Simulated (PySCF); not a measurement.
# C2H6F2Si: fields and orbitals, part 3 of 3

For C2H6F2Si, the scripts below analyse its density (charges, bond critical points, surface potential), see where an electron leaves and enters and measure its response to a uniform field.

PySCF 2.14.0; Gaussian basis, gas phase. The steps go on from the part before.

## 6. Response to an electric field (wB97X/def2-tzvp)

The input, input.py:

```python
import numpy as np
from pyscf import gto, scf, dft
from pyscf.scf import atom_ks, atom_hf
from scipy.linalg import block_diag

def solve(mol, dm0=None, hcore=None):
    mf = (dft.UKS if mol.spin else dft.RKS)(mol, xc='wb97x')
    mf.grids.level = 3
    mf = mf.density_fit(auxbasis='def2-universal-jkfit')
    mf.conv_tol, mf.max_cycle = 1e-8, 80
    if hcore is not None:
        mf.get_hcore = lambda *args: hcore
    mf.kernel(dm0)
    if not mf.converged:
        mf = mf.newton().run(mf.mo_coeff, mf.mo_occ, max_cycle=30)
    assert mf.converged, 'SCF not converged'
    return mf

mol = gto.M(atom='''
C     -1.60927     0.97465    -0.00231
Si     0.00001    -0.00656    -0.00072
C      1.60952     0.97458     0.00225
F      0.00226    -1.03672    -1.23474
F     -0.00209    -1.03592     1.23597
H     -1.69221     1.61086     0.87368
H     -2.46484     0.30415     0.00170
H     -1.69168     1.60836    -0.87895
H      2.46506     0.30405    -0.00133
H      1.68806     1.61272     0.87847
H      1.69249     1.61022    -0.87416
''', basis='def2-tzvp', charge=0, spin=0, verbose=4)
field = np.array([0.004, 0.0, 0.0])  # atomic units
mol.set_common_orig(mol.atom_charges() @ mol.atom_coords() / mol.atom_charges().sum())
mf = solve(mol)
out = dict(dm0=mf.make_rdm1(), d0=mf.dip_moment(unit='AU'), e0=mf.e_tot)
for name, sign in (('p', 1), ('m', -1)):
    h = mf.get_hcore() + sign * np.einsum('x,xij->ij', field, mol.intor('int1e_r'))
    mi = solve(mol, mf.make_rdm1(), h)
    out.update({'dm' + name: mi.make_rdm1(), 'd' + name: mi.dip_moment(unit='AU'), 'e' + name: mi.e_tot})
# spherically averaged free atoms, for the promolecule
atm = atom_ks.get_atm_nrks(mol, xc='wb97x')
pro = block_diag(*[(atm[a[0]][2] * atm[a[0]][3]) @ atm[a[0]][2].T for a in mol._atom])
np.savez('result.npz', pro=pro, **out)
```

Command:

```console
$ OMP_NUM_THREADS=1 python input.py
```

Log:

```text
[ENV] PYSCF_TMPDIR <dir>
[ENV] PYSCF_MAX_MEMORY 2200
[INPUT] verbose = 4
[INPUT] num. atoms = 11
[INPUT] num. electrons = 50
[INPUT] charge = 0
[INPUT] spin (= nelec alpha-beta = 2S) = 0
[INPUT] symmetry False subgroup None
[INPUT] Mole.unit = angstrom
[INPUT] Symbol           X                Y                Z      unit          X                Y                Z       unit  Magmom
[INPUT]  1 C     -1.609270000000   0.974650000000  -0.002310000000 AA   -3.041079560479   1.841821567307  -0.004365267348 Bohr   0.0
[INPUT]  2 Si     0.000010000000  -0.006560000000  -0.000720000000 AA    0.000018897261  -0.012396603377  -0.001360602810 Bohr   0.0
[INPUT]  3 C      1.609520000000   0.974580000000   0.002250000000 AA    3.041551992010   1.841689286479   0.004251883780 Bohr   0.0
[INPUT]  4 F      0.002260000000  -1.036720000000  -1.234740000000 AA    0.004270781042  -1.959116867859  -2.333320435045 Bohr   0.0
[INPUT]  5 F     -0.002090000000  -1.035920000000   1.235970000000 AA   -0.003949527600  -1.957605086959   2.335644798179 Bohr   0.0
[INPUT]  6 H     -1.692210000000   1.610860000000   0.873680000000 AA   -3.197813445250   3.044084225017   1.651015920510 Bohr   0.0
[INPUT]  7 H     -2.464840000000   0.304150000000   0.001700000000 AA   -4.657872540873   0.574760200786   0.003212534412 Bohr   0.0
[INPUT]  8 H     -1.691680000000   1.608360000000  -0.878950000000 AA   -3.196811890404   3.039359909705  -1.660974777186 Bohr   0.0
[INPUT]  9 H      2.465060000000   0.304050000000  -0.001330000000 AA    4.658288280620   0.574571228174  -0.002513335746 Bohr   0.0
[INPUT] 10 H      1.688060000000   1.612720000000   0.878470000000 AA    3.189971081833   3.047599115609   1.660067708647 Bohr   0.0
[INPUT] 11 H      1.692490000000   1.610220000000  -0.874160000000 AA    3.198342568565   3.042874800297  -1.651922989050 Bohr   0.0

nuclear repulsion = 254.178391345661
number of shells = 81
number of NR pGTOs = 295
number of NR cGTOs = 197
basis = def2-tzvp
ecp = {}

******** <class 'pyscf.df.df_jk.DFRKS'> ********
method = DFRKS
initial guess = minao
damping factor = 0
level_shift factor = 0
DIIS = <class 'pyscf.scf.diis.CDIIS'>
diis_start_cycle = 1
diis_space = 8
diis_damp = 0
SCF conv_tol = 1e-08
SCF conv_tol_grad = None
SCF max_cycles = 80
direct_scf = False
XC library pyscf.dft.libxc version 7.0.0
    S. Lehtola, C. Steigemann, M. J.T. Oliveira, and M. A.L. Marques.,  SoftwareX 7, 1–5 (2018)
XC functionals = wb97x
    J.-D. Chai and M. Head-Gordon.,  J. Chem. Phys. 128, 084106 (2008)
radial grids:
    Treutler-Ahlrichs [JCP 102, 346 (1995); DOI:10.1063/1.469408] (M4) radial grids

becke partition: Becke, JCP 88, 2547 (1988); DOI:10.1063/1.454033
pruning grids: <function nwchem_prune at 0xfd16c0dab100>
grids dens level: 3
symmetrized grids: False
atomic radii adjust function: <function treutler_atomic_radii_adjust at 0xfd16c0dab060>
small_rho_cutoff = 0
Set gradient conv threshold to 0.0001
Initial guess from minao.
tot grids = 134792
******** <class 'pyscf.df.df.DF'> ********
auxbasis = def2-universal-jkfit
******** <class 'pyscf.df.df.DF'> ********
auxbasis = auxmol.basis = def2-universal-jkfit
init E= -569.428402198282
  HOMO = -0.350954188452739  LUMO = 0.0418667805436224  gap/eV = 10.68920
cycle= 1 E= -569.135375183734  delta_E= 0.293  |g|= 0.775  |ddm|= 2.41
  HOMO = -0.384037412283498  LUMO = 0.0977263942028742  gap/eV = 13.10946
cycle= 2 E= -569.135162657737  delta_E= 0.000213  |g|= 0.88  |ddm|= 0.692
  HOMO = -0.418525078297883  LUMO = 0.103291622351426  gap/eV = 14.19936
cycle= 3 E= -569.23593611437  delta_E= -0.101  |g|= 0.0441  |ddm|= 0.344
  HOMO = -0.422826912640275  LUMO = 0.10425290446579  gap/eV = 14.34257
cycle= 4 E= -569.236391625877  delta_E= -0.000456  |g|= 0.0211  |ddm|= 0.0516
  HOMO = -0.420183092701009  LUMO = 0.105963130848873  gap/eV = 14.31717
cycle= 5 E= -569.236493879532  delta_E= -0.000102  |g|= 0.00354  |ddm|= 0.0191
  HOMO = -0.420871090058192  LUMO = 0.105731810957914  gap/eV = 14.32959
cycle= 6 E= -569.236496975281  delta_E= -3.1e-06  |g|= 0.000762  |ddm|= 0.00401
  HOMO = -0.420780502383558  LUMO = 0.105757645742708  gap/eV = 14.32783
cycle= 7 E= -569.23649712938  delta_E= -1.54e-07  |g|= 0.000194  |ddm|= 0.0012
  HOMO = -0.420823920920157  LUMO = 0.10574654865654  gap/eV = 14.32871
cycle= 8 E= -569.236497139572  delta_E= -1.02e-08  |g|= 7.09e-05  |ddm|= 0.000315
  HOMO = -0.420823456259093  LUMO = 0.105745795713048  gap/eV = 14.32868
cycle= 9 E= -569.236497140465  delta_E= -8.93e-10  |g|= 3.06e-05  |ddm|= 9.2e-05
  HOMO = -0.42082114562254  LUMO = 0.105745985885677  gap/eV = 14.32862
Extra cycle  E= -569.236497140499  delta_E= -3.42e-11  |g|= 3.31e-05  |ddm|= 4.03e-05
converged SCF energy = -569.236497140499
Dipole moment(X, Y, Z, A.U.): -0.00101,  1.05617, -0.00419

******** <class 'pyscf.df.df_jk.DFRKS'> ********
method = DFRKS
initial guess = minao
damping factor = 0
level_shift factor = 0
DIIS = <class 'pyscf.scf.diis.CDIIS'>
diis_start_cycle = 1
diis_space = 8
diis_damp = 0
SCF conv_tol = 1e-08
SCF conv_tol_grad = None
SCF max_cycles = 80
direct_scf = False
XC library pyscf.dft.libxc version 7.0.0
    S. Lehtola, C. Steigemann, M. J.T. Oliveira, and M. A.L. Marques.,  SoftwareX 7, 1–5 (2018)
XC functionals = wb97x
    J.-D. Chai and M. Head-Gordon.,  J. Chem. Phys. 128, 084106 (2008)
radial grids:
    Treutler-Ahlrichs [JCP 102, 346 (1995); DOI:10.1063/1.469408] (M4) radial grids

becke partition: Becke, JCP 88, 2547 (1988); DOI:10.1063/1.454033
pruning grids: <function nwchem_prune at 0xfd16c0dab100>
grids dens level: 3
symmetrized grids: False
atomic radii adjust function: <function treutler_atomic_radii_adjust at 0xfd16c0dab060>
small_rho_cutoff = 0
Overwritten attributes  get_hcore  of <class 'pyscf.df.df_jk.DFRKS'>
Set gradient conv threshold to 0.0001
tot grids = 134792
******** <class 'pyscf.df.df.DF'> ********
auxbasis = def2-universal-jkfit
******** <class 'pyscf.df.df.DF'> ********
auxbasis = auxmol.basis = def2-universal-jkfit
init E= -569.236493114652
  HOMO = -0.41994388649541  LUMO = 0.101000978245241  gap/eV = 14.17563
cycle= 1 E= -569.236880323265  delta_E= -0.000387  |g|= 0.00766  |ddm|= 0.0709
  HOMO = -0.420417581065514  LUMO = 0.102189854590115  gap/eV = 14.22087
cycle= 2 E= -569.236905849964  delta_E= -2.55e-05  |g|= 0.00317  |ddm|= 0.0173
  HOMO = -0.420354317015558  LUMO = 0.102082480460565  gap/eV = 14.21623
cycle= 3 E= -569.236909019531  delta_E= -3.17e-06  |g|= 0.00117  |ddm|= 0.0054
  HOMO = -0.420401538978879  LUMO = 0.102124539388155  gap/eV = 14.21866
cycle= 4 E= -569.236909711825  delta_E= -6.92e-07  |g|= 0.000436  |ddm|= 0.00332
  HOMO = -0.420399456259091  LUMO = 0.10212406661659  gap/eV = 14.21859
cycle= 5 E= -569.236909788199  delta_E= -7.64e-08  |g|= 5.8e-05  |ddm|= 0.00119
  HOMO = -0.42039793525926  LUMO = 0.1021227759423  gap/eV = 14.21851
cycle= 6 E= -569.23690978934  delta_E= -1.14e-09  |g|= 4.25e-05  |ddm|= 0.000163
  HOMO = -0.420399032491112  LUMO = 0.102121607123181  gap/eV = 14.21851
Extra cycle  E= -569.236909789382  delta_E= -4.21e-11  |g|= 4.63e-05  |ddm|= 5.35e-05
converged SCF energy = -569.236909789382
Dipole moment(X, Y, Z, A.U.):  0.20736,  1.05623, -0.00426

******** <class 'pyscf.df.df_jk.DFRKS'> ********
method = DFRKS
initial guess = minao
damping factor = 0
level_shift factor = 0
DIIS = <class 'pyscf.scf.diis.CDIIS'>
diis_start_cycle = 1
diis_space = 8
diis_damp = 0
SCF conv_tol = 1e-08
SCF conv_tol_grad = None
SCF max_cycles = 80
direct_scf = False
...
cycle= 6 E= -569.236917841034  delta_E= -1.13e-09  |g|= 4.02e-05  |ddm|= 0.000165
  HOMO = -0.420427947486729  LUMO = 0.102115792825956  gap/eV = 14.21914
Extra cycle  E= -569.23691784108  delta_E= -4.59e-11  |g|= 4.34e-05  |ddm|= 5.09e-05
converged SCF energy = -569.23691784108
Dipole moment(X, Y, Z, A.U.): -0.20937,  1.05618, -0.00416
Spherically averaged atomic KS for {'H', 'Si', 'C', 'F'}

******** <class 'pyscf.scf.atom_ks.AtomSphAverageRKS'> ********
method = AtomSphAverageRKS
initial guess = vsap
damping factor = 0
level_shift factor = 0
diis_start_cycle = 1
diis_space = 12
SCF conv_tol = 1e-09
SCF conv_tol_grad = None
SCF max_cycles = 50
direct_scf = True
direct_scf_tol = 1e-13
XC library pyscf.dft.libxc version 7.0.0
    S. Lehtola, C. Steigemann, M. J.T. Oliveira, and M. A.L. Marques.,  SoftwareX 7, 1–5 (2018)
XC functionals = wb97x
    J.-D. Chai and M. Head-Gordon.,  J. Chem. Phys. 128, 084106 (2008)
radial grids:
    Treutler-Ahlrichs [JCP 102, 346 (1995); DOI:10.1063/1.469408] (M4) radial grids

becke partition: Becke, JCP 88, 2547 (1988); DOI:10.1063/1.454033
pruning grids: <function nwchem_prune at 0xfd16c0dab100>
grids dens level: 3
symmetrized grids: False
atomic radii adjust function: <function treutler_atomic_radii_adjust at 0xfd16c0dab060>
User specified grid scheme (100, 434)
small_rho_cutoff = 0
Set gradient conv threshold to 3.16228e-05
tot grids = 24752
init E= 216.616603499103
cycle= 1 E= 216.586480910591  delta_E= -0.0301  |g|=    0  |ddm|= 0.45
cycle= 2 E= 216.580827211188  delta_E= -0.00565  |g|=    0  |ddm|= 0.19
cycle= 3 E= 216.57960158336  delta_E= -0.00123  |g|=    0  |ddm|= 0.0821
cycle= 4 E= 216.579332526663  delta_E= -0.000269  |g|=    0  |ddm|= 0.0393
cycle= 5 E= 216.579273329182  delta_E= -5.92e-05  |g|=    0  |ddm|= 0.0182
cycle= 6 E= 216.579260285866  delta_E= -1.3e-05  |g|=    0  |ddm|= 0.00858
cycle= 7 E= 216.579257411778  delta_E= -2.87e-06  |g|=    0  |ddm|= 0.00402
cycle= 8 E= 216.579256778362  delta_E= -6.33e-07  |g|=    0  |ddm|= 0.00189
cycle= 9 E= 216.579256638768  delta_E= -1.4e-07  |g|=    0  |ddm|= 0.000886
cycle= 10 E= 216.579256608003  delta_E= -3.08e-08  |g|=    0  |ddm|= 0.000416
cycle= 11 E= 216.579256601223  delta_E= -6.78e-09  |g|=    0  |ddm|= 0.000195
cycle= 12 E= 216.579256599729  delta_E= -1.49e-09  |g|=    0  |ddm|= 9.17e-05
cycle= 13 E= 216.579256599318  delta_E= -4.11e-10  |g|=    0  |ddm|= 2.44e-05
Extra cycle  E= 216.579256599309  delta_E= -9.01e-12  |g|=    0  |ddm|= 7.13e-06
Atomic HF for atom  C  converged. SCF energy = 216.579256599309

******** <class 'pyscf.scf.atom_ks.AtomSphAverageRKS'> ********
method = AtomSphAverageRKS
initial guess = vsap
damping factor = 0
level_shift factor = 0
diis_start_cycle = 1
diis_space = 12
SCF conv_tol = 1e-09
SCF conv_tol_grad = None
SCF max_cycles = 50
direct_scf = True
direct_scf_tol = 1e-13
XC library pyscf.dft.libxc version 7.0.0
    S. Lehtola, C. Steigemann, M. J.T. Oliveira, and M. A.L. Marques.,  SoftwareX 7, 1–5 (2018)
XC functionals = wb97x
    J.-D. Chai and M. Head-Gordon.,  J. Chem. Phys. 128, 084106 (2008)
radial grids:
    Treutler-Ahlrichs [JCP 102, 346 (1995); DOI:10.1063/1.469408] (M4) radial grids

becke partition: Becke, JCP 88, 2547 (1988); DOI:10.1063/1.454033
pruning grids: <function nwchem_prune at 0xfd16c0dab100>
grids dens level: 3
symmetrized grids: False
atomic radii adjust function: <function treutler_atomic_radii_adjust at 0xfd16c0dab060>
User specified grid scheme (100, 434)
small_rho_cutoff = 0
Set gradient conv threshold to 3.16228e-05
tot grids = 24008
init E= -34.998282207457
cycle= 1 E= -35.001806533827  delta_E= -0.00352  |g|=    0  |ddm|= 0.0962
cycle= 2 E= -35.0020477326611  delta_E= -0.000241  |g|=    0  |ddm|= 0.0308
cycle= 3 E= -35.0020908572151  delta_E= -4.31e-05  |g|=    0  |ddm|= 0.0135
cycle= 4 E= -35.0020993546717  delta_E= -8.5e-06  |g|=    0  |ddm|= 0.00728
cycle= 5 E= -35.0021010529372  delta_E= -1.7e-06  |g|=    0  |ddm|= 0.00306
cycle= 6 E= -35.0021013933836  delta_E= -3.4e-07  |g|=    0  |ddm|= 0.00147
cycle= 7 E= -35.0021014616748  delta_E= -6.83e-08  |g|=    0  |ddm|= 0.000639
cycle= 8 E= -35.0021014753765  delta_E= -1.37e-08  |g|=    0  |ddm|= 0.000293
cycle= 9 E= -35.0021014781263  delta_E= -2.75e-09  |g|=    0  |ddm|= 0.00013
cycle= 10 E= -35.0021014786781  delta_E= -5.52e-10  |g|=    0  |ddm|= 5.85e-05
Extra cycle  E= -35.0021014787884  delta_E= -1.1e-10  |g|=    0  |ddm|= 2.61e-05
Atomic HF for atom  Si  converged. SCF energy = -35.0021014787884

******** <class 'pyscf.scf.atom_ks.AtomSphAverageRKS'> ********
method = AtomSphAverageRKS
initial guess = vsap
damping factor = 0
level_shift factor = 0
diis_start_cycle = 1
diis_space = 12
SCF conv_tol = 1e-09
SCF conv_tol_grad = None
SCF max_cycles = 50
direct_scf = True
direct_scf_tol = 1e-13
XC library pyscf.dft.libxc version 7.0.0
    S. Lehtola, C. Steigemann, M. J.T. Oliveira, and M. A.L. Marques.,  SoftwareX 7, 1–5 (2018)
XC functionals = wb97x
    J.-D. Chai and M. Head-Gordon.,  J. Chem. Phys. 128, 084106 (2008)
radial grids:
    Treutler-Ahlrichs [JCP 102, 346 (1995); DOI:10.1063/1.469408] (M4) radial grids

becke partition: Becke, JCP 88, 2547 (1988); DOI:10.1063/1.454033
pruning grids: <function nwchem_prune at 0xfd16c0dab100>
grids dens level: 3
symmetrized grids: False
atomic radii adjust function: <function treutler_atomic_radii_adjust at 0xfd16c0dab060>
User specified grid scheme (100, 434)
small_rho_cutoff = 0
Set gradient conv threshold to 3.16228e-05
tot grids = 25232
init E= 154.616766228999
cycle= 1 E= 154.612617221372  delta_E= -0.00415  |g|=    0  |ddm|= 0.0981
cycle= 2 E= 154.61237968295  delta_E= -0.000238  |g|=    0  |ddm|= 0.0403
cycle= 3 E= 154.612025785703  delta_E= -0.000354  |g|=    0  |ddm|= 0.0215
cycle= 4 E= 154.612022470499  delta_E= -3.32e-06  |g|=    0  |ddm|= 0.00504
cycle= 5 E= 154.61201721276  delta_E= -5.26e-06  |g|=    0  |ddm|= 0.00256
cycle= 6 E= 154.612017174209  delta_E= -3.86e-08  |g|=    0  |ddm|= 0.000549
cycle= 7 E= 154.612017112679  delta_E= -6.15e-08  |g|=    0  |ddm|= 0.000277
cycle= 8 E= 154.61201711224  delta_E= -4.39e-10  |g|=    0  |ddm|= 5.88e-05
Extra cycle  E= 154.612017111968  delta_E= -2.72e-10  |g|=    0  |ddm|= 4.65e-05
Atomic HF for atom  F  converged. SCF energy = 154.612017111968

******** <class 'pyscf.scf.atom_ks.AtomSphAverageRKS'> ********
method = AtomSphAverageRKS
initial guess = vsap
damping factor = 0
level_shift factor = 0
diis_start_cycle = 1
diis_space = 12
SCF conv_tol = 1e-09
SCF conv_tol_grad = None
SCF max_cycles = 50
direct_scf = True
direct_scf_tol = 1e-13
XC library pyscf.dft.libxc version 7.0.0
    S. Lehtola, C. Steigemann, M. J.T. Oliveira, and M. A.L. Marques.,  SoftwareX 7, 1–5 (2018)
XC functionals = wb97x
    J.-D. Chai and M. Head-Gordon.,  J. Chem. Phys. 128, 084106 (2008)
radial grids:
    Treutler-Ahlrichs [JCP 102, 346 (1995); DOI:10.1063/1.469408] (M4) radial grids

becke partition: Becke, JCP 88, 2547 (1988); DOI:10.1063/1.454033
pruning grids: <function nwchem_prune at 0xfd16c0dab100>
grids dens level: 3
symmetrized grids: False
atomic radii adjust function: <function treutler_atomic_radii_adjust at 0xfd16c0dab060>
User specified grid scheme (100, 434)
small_rho_cutoff = 0
Set gradient conv threshold to 3.16228e-05
tot grids = 26240
init E= 253.794524022014
cycle= 1 E= 253.786558214351  delta_E= -0.00797  |g|=    0  |ddm|= 0.202
cycle= 2 E= 253.786518361455  delta_E= -3.99e-05  |g|=    0  |ddm|= 0.0169
cycle= 3 E= 253.786517391708  delta_E= -9.7e-07  |g|=    0  |ddm|= 0.0026
cycle= 4 E= 253.786517367345  delta_E= -2.44e-08  |g|=    0  |ddm|= 0.000412
cycle= 5 E= 253.786517366731  delta_E= -6.15e-10  |g|=    0  |ddm|= 6.54e-05
Extra cycle  E= 253.786517366715  delta_E= -1.55e-11  |g|=    0  |ddm|= 1.04e-05
Atomic HF for atom  H  converged. SCF energy = 253.786517366715
```

Wall time 70 s (1 thread of Arm Neoverse V2, shared host); peak memory 1 GiB.

## 7. What the saved matrices give

Change of the density in a field of 0.21 V/Å.

The induced dipole is 0.53 D (along the field); α along this axis, from the fields in both directions, is 52 bohr³ (7.7 Å³).

## 8. Results

What follows sums up all 3 parts.

```
                                        quantity            value
                 dipole moment (wB97X/def2-tzvp)           2.69 D
                    HOMO, LUMO (wB97X/def2-tzvp)  -11.45, 2.88 eV
    vertical ionisation energy (wB97X/def2-tzvp)         11.41 eV
polarisability along the field (wB97X/def2-tzvp)       52.1 bohr³
```

In words: At wB97X/def2-tzvp: The highest Hirshfeld charge is on Si2 (+0.55 e), the lowest on C1 and C3 (−0.23 e). The ionisation energy from two SCF runs, 11.41 eV, lies 0.0 eV below −ε(HOMO) = 11.45 eV of the same level, wB97X/def2-tzvp. All values hold at the given geometry, in the gas phase.
